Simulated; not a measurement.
# CH₅FGeN radical: one molecule under many settings, part 2 of 2

Gaussian basis; the settings change from run to run.

### 6 r2SCANh/def2-mTZVP

Options: charge +1, multiplicity 1, D3(BJ) with three-body dispersion.

Input file in.yaml:

```yaml
crystal:
  periodic: [false, false, false]
  atoms:
    - {symbol: C, position_ang: [-0.507159, 0.839983, -0.796502]}
    - {symbol: N, position_ang: [0.182606, -0.356471, -0.366463]}
    - {symbol: Ge, position_ang: [0.159694, -0.915765, 1.378923]}
    - {symbol: F, position_ang: [1.272355, -2.269400, 1.340204]}
    - {symbol: H, position_ang: [-1.567516, 0.684482, -1.028684]}
    - {symbol: H, position_ang: [-0.444899, 1.603261, -0.016620]}
    - {symbol: H, position_ang: [-0.023751, 1.251692, -1.687724]}
    - {symbol: H, position_ang: [0.160817, -1.100362, -1.050598]}
    - {symbol: H, position_ang: [0.856252, 0.216380, 2.210265]}
basis:
  gaussian: {orbitals: def2-mTZVP}
total_charge: 1
hamiltonian: {xc: {name: r2SCANh}, dispersion: d3bjatm}
output: {forces: true}
```

Launch:

```
> dft run in.yaml --threads 4 --pin off --events-out ev --progress --plain --max-ram 10444MiB
```

The log of the run:

```text
Functional definition: r2SCANh
  name "r2SCANh"
  cite "Bursch, Neugebauer, Ehlert & Grimme, J. Chem. Phys. 156, 134105 (2022) doi:10.1063/5.0086040"
  cite "Furness, Kaplan, Ning, Perdew & Sun, J. Phys. Chem. Lett. 11, 8208 (2020) doi:10.1021/acs.jpclett.0c02405"
  cite "Furness, Kaplan, Ning, Perdew & Sun, J. Phys. Chem. Lett. 11, 9248 (2020) doi:10.1021/acs.jpclett.0c03077"
  parent r2scan
  parameter a = 0.1
  parameter k0 = 0.174
  parameter k1 = 0.065
  parameter a1 = 4.9479
  exchange = (1 - a)*r2scan_x(k0 = k0, k1 = k1, a1 = a1) + a*exact_x
  correlation = r2scan_c
998 factors; integrals over basis functions are off by at most 1.0e-3 eV
mean field evaluation 1: about -61810.7111 eV, gradient 1.1e2 eV
mean field evaluation 2: about -61720.2070 eV, gradient 2.2e2 eV
mean field evaluation 4: about -61832.6693 eV, gradient 2.3e1 eV
mean field evaluation 8: about -61833.8761 eV, gradient 5.8e-1 eV
mean field evaluation 16: about -61833.9101 eV, gradient 1.4e-4 eV
mean field -61833.91006076 eV, -2272.3542822035 hartree, gradient 2.6e-5 eV, S^2 0.000000; 0 other end points of the search recorded, 0 dependent functions left out
the calculation of the forces begins
reference -61833.91007020 eV, -2272.3542825502 hartree; 29, 29 occupied and 79, 79 virtual orbitals, 998 factors
Total energy: -61833.95447243 eV, -2272.3559143022 hartree
Atom 0 at    -0.507159     0.839983    -0.796502 Å, force    -0.249779     0.632157     0.285404 eV/Å
Atom 1 at     0.182606    -0.356471    -0.366463 Å, force    -1.010937    -0.230173     1.236360 eV/Å
Atom 2 at     0.159694    -0.915765     1.378923 Å, force     3.035432    -0.026865    -1.332326 eV/Å
Atom 3 at     1.272355    -2.269400     1.340204 Å, force    -1.440100     0.811789     0.274643 eV/Å
Atom 4 at    -1.567516     0.684482    -1.028684 Å, force     0.184249    -0.159201    -0.152648 eV/Å
Atom 5 at    -0.444899     1.603261    -0.016620 Å, force     0.023812    -0.076014    -0.097915 eV/Å
Atom 6 at    -0.023751     1.251692    -1.687724 Å, force     0.071518    -0.233071    -0.038573 eV/Å
Atom 7 at     0.160817    -1.100362    -1.050598 Å, force     0.156125    -0.308832    -0.425770 eV/Å
Atom 8 at     0.856252     0.216380     2.210265 Å, force    -0.770319    -0.409791     0.250825 eV/Å
Dipole moment:    -0.623055     0.604014    -0.288399 e Å
```

Run time: 1.3 s. Hardware: 4 threads of Intel Xeon 6975P-C, shared host.

Largest force 3.315 eV/Å.

### 7 BLYP/aug-pcseg-2

Set apart from the defaults: density fitting with def2-universal-jkfit.

in.yaml, as its differences from that of step 6:

```diff
@@ -13,5 +13,5 @@
 basis:
-  gaussian: {orbitals: def2-mTZVP}
-total_charge: 1
-hamiltonian: {xc: {name: r2SCANh}, dispersion: d3bjatm}
+  gaussian: {orbitals: aug-pcseg-2, fitting: {mean_field: def2-universal-jkfit}}
+magnetization: {spin_polarized: true, initial_magnetization: 1}
+hamiltonian: {xc: {name: BLYP}}
 output: {forces: true}
```

Launched as before.

The log of the run:

```text
Functional definition: BLYP
  name "BLYP"
  cite "Becke, Phys. Rev. A 38, 3098 (1988) doi:10.1103/PhysRevA.38.3098"
  cite "Lee, Yang & Parr, Phys. Rev. B 37, 785 (1988) doi:10.1103/PhysRevB.37.785"
  parameter beta = 0.0042
  parameter a = 0.04918
  parameter b = 0.132
  parameter c = 0.2533
  parameter d = 0.349
  exchange = b88_x(beta = beta)
  correlation = lyp_c(a = a, b = b, c = c, d = d)
585 factors; integrals over basis functions are off by at most 1.2e0 eV
mean field evaluation 1: about -61830.4511 eV, gradient 6.6e1 eV
mean field evaluation 2: about -61729.6619 eV, gradient 1.4e2 eV
mean field evaluation 4: about -61844.6677 eV, gradient 2.8e1 eV
mean field evaluation 8: about -61847.8648 eV, gradient 1.4e-1 eV
mean field evaluation 16: about -61847.8669 eV, gradient 1.5e-4 eV
mean field -61847.86693659 eV, -2272.8671879297 hartree, gradient 5.7e-5 eV, S^2 0.752424; 0 other end points of the search recorded, 0 dependent functions left out
the calculation of the forces begins
reference -61847.86735812 eV, -2272.8672034207 hartree; 30, 29 occupied and 282, 283 virtual orbitals, 585 factors
Total energy: -61847.86735812 eV, -2272.8672034207 hartree
Atom 0 at    -0.507159     0.839983    -0.796502 Å, force    -0.182597     0.427979    -0.149736 eV/Å
Atom 1 at     0.182606    -0.356471    -0.366463 Å, force     0.288051     0.031550    -0.389295 eV/Å
Atom 2 at     0.159694    -0.915765     1.378923 Å, force    -0.891017     0.186865     0.826163 eV/Å
Atom 3 at     1.272355    -2.269400     1.340204 Å, force     0.688092    -0.770538    -0.021052 eV/Å
Atom 4 at    -1.567516     0.684482    -1.028684 Å, force    -0.157118    -0.013781    -0.056077 eV/Å
Atom 5 at    -0.444899     1.603261    -0.016620 Å, force    -0.007156     0.109006     0.089438 eV/Å
Atom 6 at    -0.023751     1.251692    -1.687724 Å, force     0.048365     0.071123    -0.148784 eV/Å
Atom 7 at     0.160817    -1.100362    -1.050598 Å, force     0.022926    -0.262311    -0.255612 eV/Å
Atom 8 at     0.856252     0.216380     2.210265 Å, force     0.190454     0.220108     0.104954 eV/Å
Dipole moment:    -0.371082     0.405754    -0.336405 e Å
```

Wall time 3.5 s (4 threads of Intel Xeon 6975P-C, shared host); peak memory 0.58 GiB.

Largest force 1.229 eV/Å, dipole 3.10 D, ⟨S²⟩ 0.752.

### 8 PBE0/6-31G

in.yaml, as its differences from that of step 7:

```diff
@@ -13,5 +13,4 @@
 basis:
-  gaussian: {orbitals: aug-pcseg-2, fitting: {mean_field: def2-universal-jkfit}}
+  gaussian: {orbitals: 6-31G}
 magnetization: {spin_polarized: true, initial_magnetization: 1}
-hamiltonian: {xc: {name: BLYP}}
-output: {forces: true}
+hamiltonian: {xc: {name: PBE0}}
```

Same command.

The log of the run:

```text
Functional definition: PBE0
  name "PBE0"
  cite "Adamo & Barone, J. Chem. Phys. 110, 6158 (1999) doi:10.1063/1.478522"
  cite "Perdew, Burke & Ernzerhof, Phys. Rev. Lett. 77, 3865 (1996) doi:10.1103/PhysRevLett.77.3865"
  parent pbe
  parameter a = 0.25
  parameter kappa = 0.804
  parameter beta = 0.06672455060314922
  exchange = (1 - a)*pbe_x(kappa = kappa, mu = beta*pi^2/3) + a*exact_x
  correlation = pbe_c(beta = beta)
750 factors; integrals over basis functions are off by at most 3.4e-4 eV
mean field evaluation 1: about -61813.4082 eV, gradient 4.0e1 eV
mean field evaluation 2: about -61798.7205 eV, gradient 6.7e1 eV
mean field evaluation 4: about -61819.8129 eV, gradient 5.0e0 eV
mean field evaluation 8: about -61820.0197 eV, gradient 4.0e-1 eV
mean field evaluation 16: about -61820.0208 eV, gradient 1.7e-4 eV
mean field -61820.02076141 eV, -2271.8438598668 hartree, gradient 6.3e-5 eV, S^2 0.753838; 0 other end points of the search recorded, 0 dependent functions left out
reference -61820.02078839 eV, -2271.8438608584 hartree; 30, 29 occupied and 36, 37 virtual orbitals, 750 factors
Total energy: -61820.02078839 eV, -2271.8438608584 hartree
```

Run time: 0.8 s. Hardware: 4 threads of Intel Xeon 6975P-C, shared host.

⟨S²⟩ 0.754.

### 9 wB97/6-31G*

Options: charge +1, multiplicity 1.

in.yaml, as its differences from that of step 8:

```diff
@@ -13,4 +13,4 @@
 basis:
-  gaussian: {orbitals: 6-31G}
-magnetization: {spin_polarized: true, initial_magnetization: 1}
-hamiltonian: {xc: {name: PBE0}}
+  gaussian: {orbitals: "6-31G*"}
+total_charge: 1
+hamiltonian: {xc: {name: wB97}}
```

The command is unchanged.

The log of the run:

```text
Functional definition: wB97
  name "wB97"
  cite "Chai & Head-Gordon, J. Chem. Phys. 128, 084106 (2008) doi:10.1063/1.2834918"
  cite "Becke, J. Chem. Phys. 107, 8554 (1997) doi:10.1063/1.475007"
  parameter omega = 0.4/bohr
  parameter cx1 = 1.13116
  parameter cx2 = -2.74915
  parameter cx3 = 12.0900
  parameter cx4 = -5.71642
  parameter css1 = -2.55352
  parameter css2 = 11.8926
  parameter css3 = -26.9452
  parameter css4 = 17.0927
  parameter cos1 = 3.99051
  parameter cos2 = -17.0066
  parameter cos3 = 1.07292
  parameter cos4 = 8.88211
  # The coefficients of nought are those of the uniform gas.
  exchange = spin_sum(e_x_unif_sr(omega)*poly(b97_u_x, 1, cx1, cx2, cx3, cx4)) + exact_x_lr(omega)
  correlation = spin_sum(e_c_pw_same_spin*poly(b97_u_same, 1, css1, css2, css3, css4))
      + integral(e_c_pw_opposite_spin*poly(b97_u_opposite, 1, cos1, cos2, cos3, cos4))
1058 factors; their error is unknown
321 factors; integrals over basis functions are off by at most 1.3e-5 eV
mean field evaluation 1: about -61818.3538 eV, gradient 7.9e1 eV
mean field evaluation 2: about -61806.0513 eV, gradient 1.1e2 eV
mean field evaluation 4: about -61830.7841 eV, gradient 6.5e0 eV
mean field evaluation 8: about -61830.8534 eV, gradient 1.7e-1 eV
mean field evaluation 16: about -61830.8033 eV, gradient 3.8e-4 eV
mean field -61830.80330053 eV, -2272.2401108707 hartree, gradient 5.0e-5 eV, S^2 0.000000; 0 other end points of the search recorded, 0 dependent functions left out
reference -61830.80329086 eV, -2272.2401105155 hartree; 29, 29 occupied and 61, 61 virtual orbitals, 1058 factors
Total energy: -61830.80329086 eV, -2272.2401105155 hartree
```

Wall time 1.1 s (4 threads of Intel Xeon 6975P-C, shared host).

### 10 BHLYP/STO-3G

Set apart from the defaults: restricted open-shell orbitals, D3(BJ) with three-body dispersion, relativity set to scalar, the search for lower states set to light.

in.yaml, as its differences from that of step 9:

```diff
@@ -13,4 +13,5 @@
 basis:
-  gaussian: {orbitals: "6-31G*"}
-total_charge: 1
-hamiltonian: {xc: {name: wB97}}
+  gaussian: {orbitals: STO-3G}
+magnetization: {spin_polarized: false, initial_magnetization: 1}
+hamiltonian: {xc: {name: BHLYP}, dispersion: d3bjatm, pseudopotentials: {relativity: scalar}}
+scf: {lower_state_search: light}
```

The command is unchanged.

The log of the run:

```text
Functional definition: BHLYP
  name "BHLYP"
  cite "Becke, J. Chem. Phys. 98, 1372 (1993) doi:10.1063/1.464304"
  cite "Becke, Phys. Rev. A 38, 3098 (1988) doi:10.1103/PhysRevA.38.3098"
  cite "Lee, Yang & Parr, Phys. Rev. B 37, 785 (1988) doi:10.1103/PhysRevB.37.785"
  parameter a = 0.5
  exchange = (1 - a)*b88_x + a*exact_x
  correlation = lyp_c
466 factors; integrals over basis functions are off by at most 3.4e-5 eV
mean field evaluation 1: about -61576.7928 eV, gradient 1.9e1 eV
mean field evaluation 2: about -61576.8302 eV, gradient 1.9e1 eV
mean field evaluation 4: about -61578.4475 eV, gradient 3.1e0 eV
mean field evaluation 8: about -61578.4954 eV, gradient 1.4e-1 eV
mean field evaluation 16: about -61578.4956 eV, gradient 1.5e-5 eV
mean field -61578.49555389 eV, -2262.9679722022 hartree, gradient 1.5e-5 eV, S^2 0.750000; 0 other end points of the search recorded, 0 dependent functions left out
reference -61578.49567632 eV, -2262.9679767012 hartree; 30, 29 occupied and 8, 9 virtual orbitals, 466 factors
Total energy: -61578.71732751 eV, -2262.9761222323 hartree
Relativity: scalar
```

Wall time 0.45 s (4 threads of Intel Xeon 6975P-C, shared host).

### 11 The runs in one table

```
              level  charge  multiplicity  geometry  functions  energy (eV)    time
 wPBEh/x2c-TZVPPall       0             2   relaxed        211   -62430.621   3.5 s
  r2SCAN0/def2-TZVP       0             2    shaken        171   -61838.892   8.5 s
   SVWN5/cc-pVTZ-DK       0             2    shaken        203   -62306.607   1.3 s
r2SCAN/ANO-RCC-VTZP       1             1    scaled        203   -62430.991     7 s
 r2SCANh/def2-mTZVP       1             1   relaxed        108   -61833.954   1.3 s
   BLYP/aug-pcseg-2       0             2   relaxed        312   -61847.867   3.5 s
         PBE0/6-31G       0             2   relaxed         66   -61820.021   0.8 s
        wB97/6-31G*       1             1   relaxed         90   -61830.803   1.1 s
       BHLYP/STO-3G       0             2   relaxed         38   -61578.717  0.45 s
```

### 12 Outcome

The summary covers parts 1 to 2.

```
                                         quantity                     value
                                             runs                         9
                                         quickest      BHLYP/STO-3G, 0.45 s
                                          slowest  r2SCAN0/def2-TZVP, 8.5 s
spread of total energies, same state and geometry                  851.9 eV
                  dipole, same state and geometry            3.06 to 3.10 D
```

r2SCAN0/def2-TZVP took 19 times as long as BHLYP/STO-3G. The jobs differ in tasks and options as well as level. Total energies at one charge and spin differ by 852 eV between levels, so only differences within one level mean anything. Some of these runs are scalar-relativistic and others not, which shifts the totals of all-electron atoms past neon by several eV an atom and more; core potentials, where a basis has them, take the core out of the total altogether. At the PBE0-D4/def2-TZVP geometry and in the same state, the sound runs without point charges leave forces up to 1.23 eV/Å (BLYP/aug-pcseg-2).
